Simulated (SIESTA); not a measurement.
## BPd4: equation of state with LDA

Crystal: BPd4.

```xyz
5
Lattice="2.8920 0.0000 0.0000 0.0000 4.3650 0.0000 0.0000 0.0000 5.8563" Properties=species:S:1:pos:R:3 pbc="T T T"
Pd    1.4460    0.0000    1.1571
Pd    0.0000    0.0000    3.6278
Pd    0.0000    2.1825    1.9277
Pd    1.4460    2.1825    5.0807
B     1.4460    0.0000    5.0553
```

The cell comes from a database or a generator and needn't be the stable form of this composition.

```yaml
Program: SIESTA 5.4.2
Task: equation of state
Functional: LDA
Potentials_or_basis: PseudoDojo 0.4 standard (LDA files)
Basis: DZP (energy shift 0.003 Ry; two zetas on semicore shells)
Grid_cutoff: 800 Ry
Energy_shift: 0.003 Ry
k_mesh: 7 × 4 × 4
Occupations: fermi-dirac, width 0.05 eV
Spin: no spin polarisation
```

| Quantity | Value |
| --- | --- |
| Equilibrium volume | 13.77 Å³/atom (rough: see the caveat) |
| Bulk modulus at fixed shape and positions | 192 GPa (rough) |

Energy against volume, from the lowest point:
| volume (Å³/atom) | energy (meV/atom) |
| --- | --- |
| 13.899 | 0.00 |
| 14.194 | 6.57 |
| 14.490 | 19.50 |
| 14.786 | 37.94 |
| 15.081 | 61.25 |
| 15.377 | 88.86 |
| 15.673 | 120.18 |

All runs of the series together: 20 min on 1 thread of Arm Neoverse V1, with other jobs on the host.

Caveat: the minimum lies near or beyond the end of the volumes run; the cell was scaled at fixed shape and fractional positions, which overstates the stiffness of a crystal with free parameters, most of all of layers and chains; the basis of atomic orbitals isn't converged, which shifts pressures, moduli and gaps.
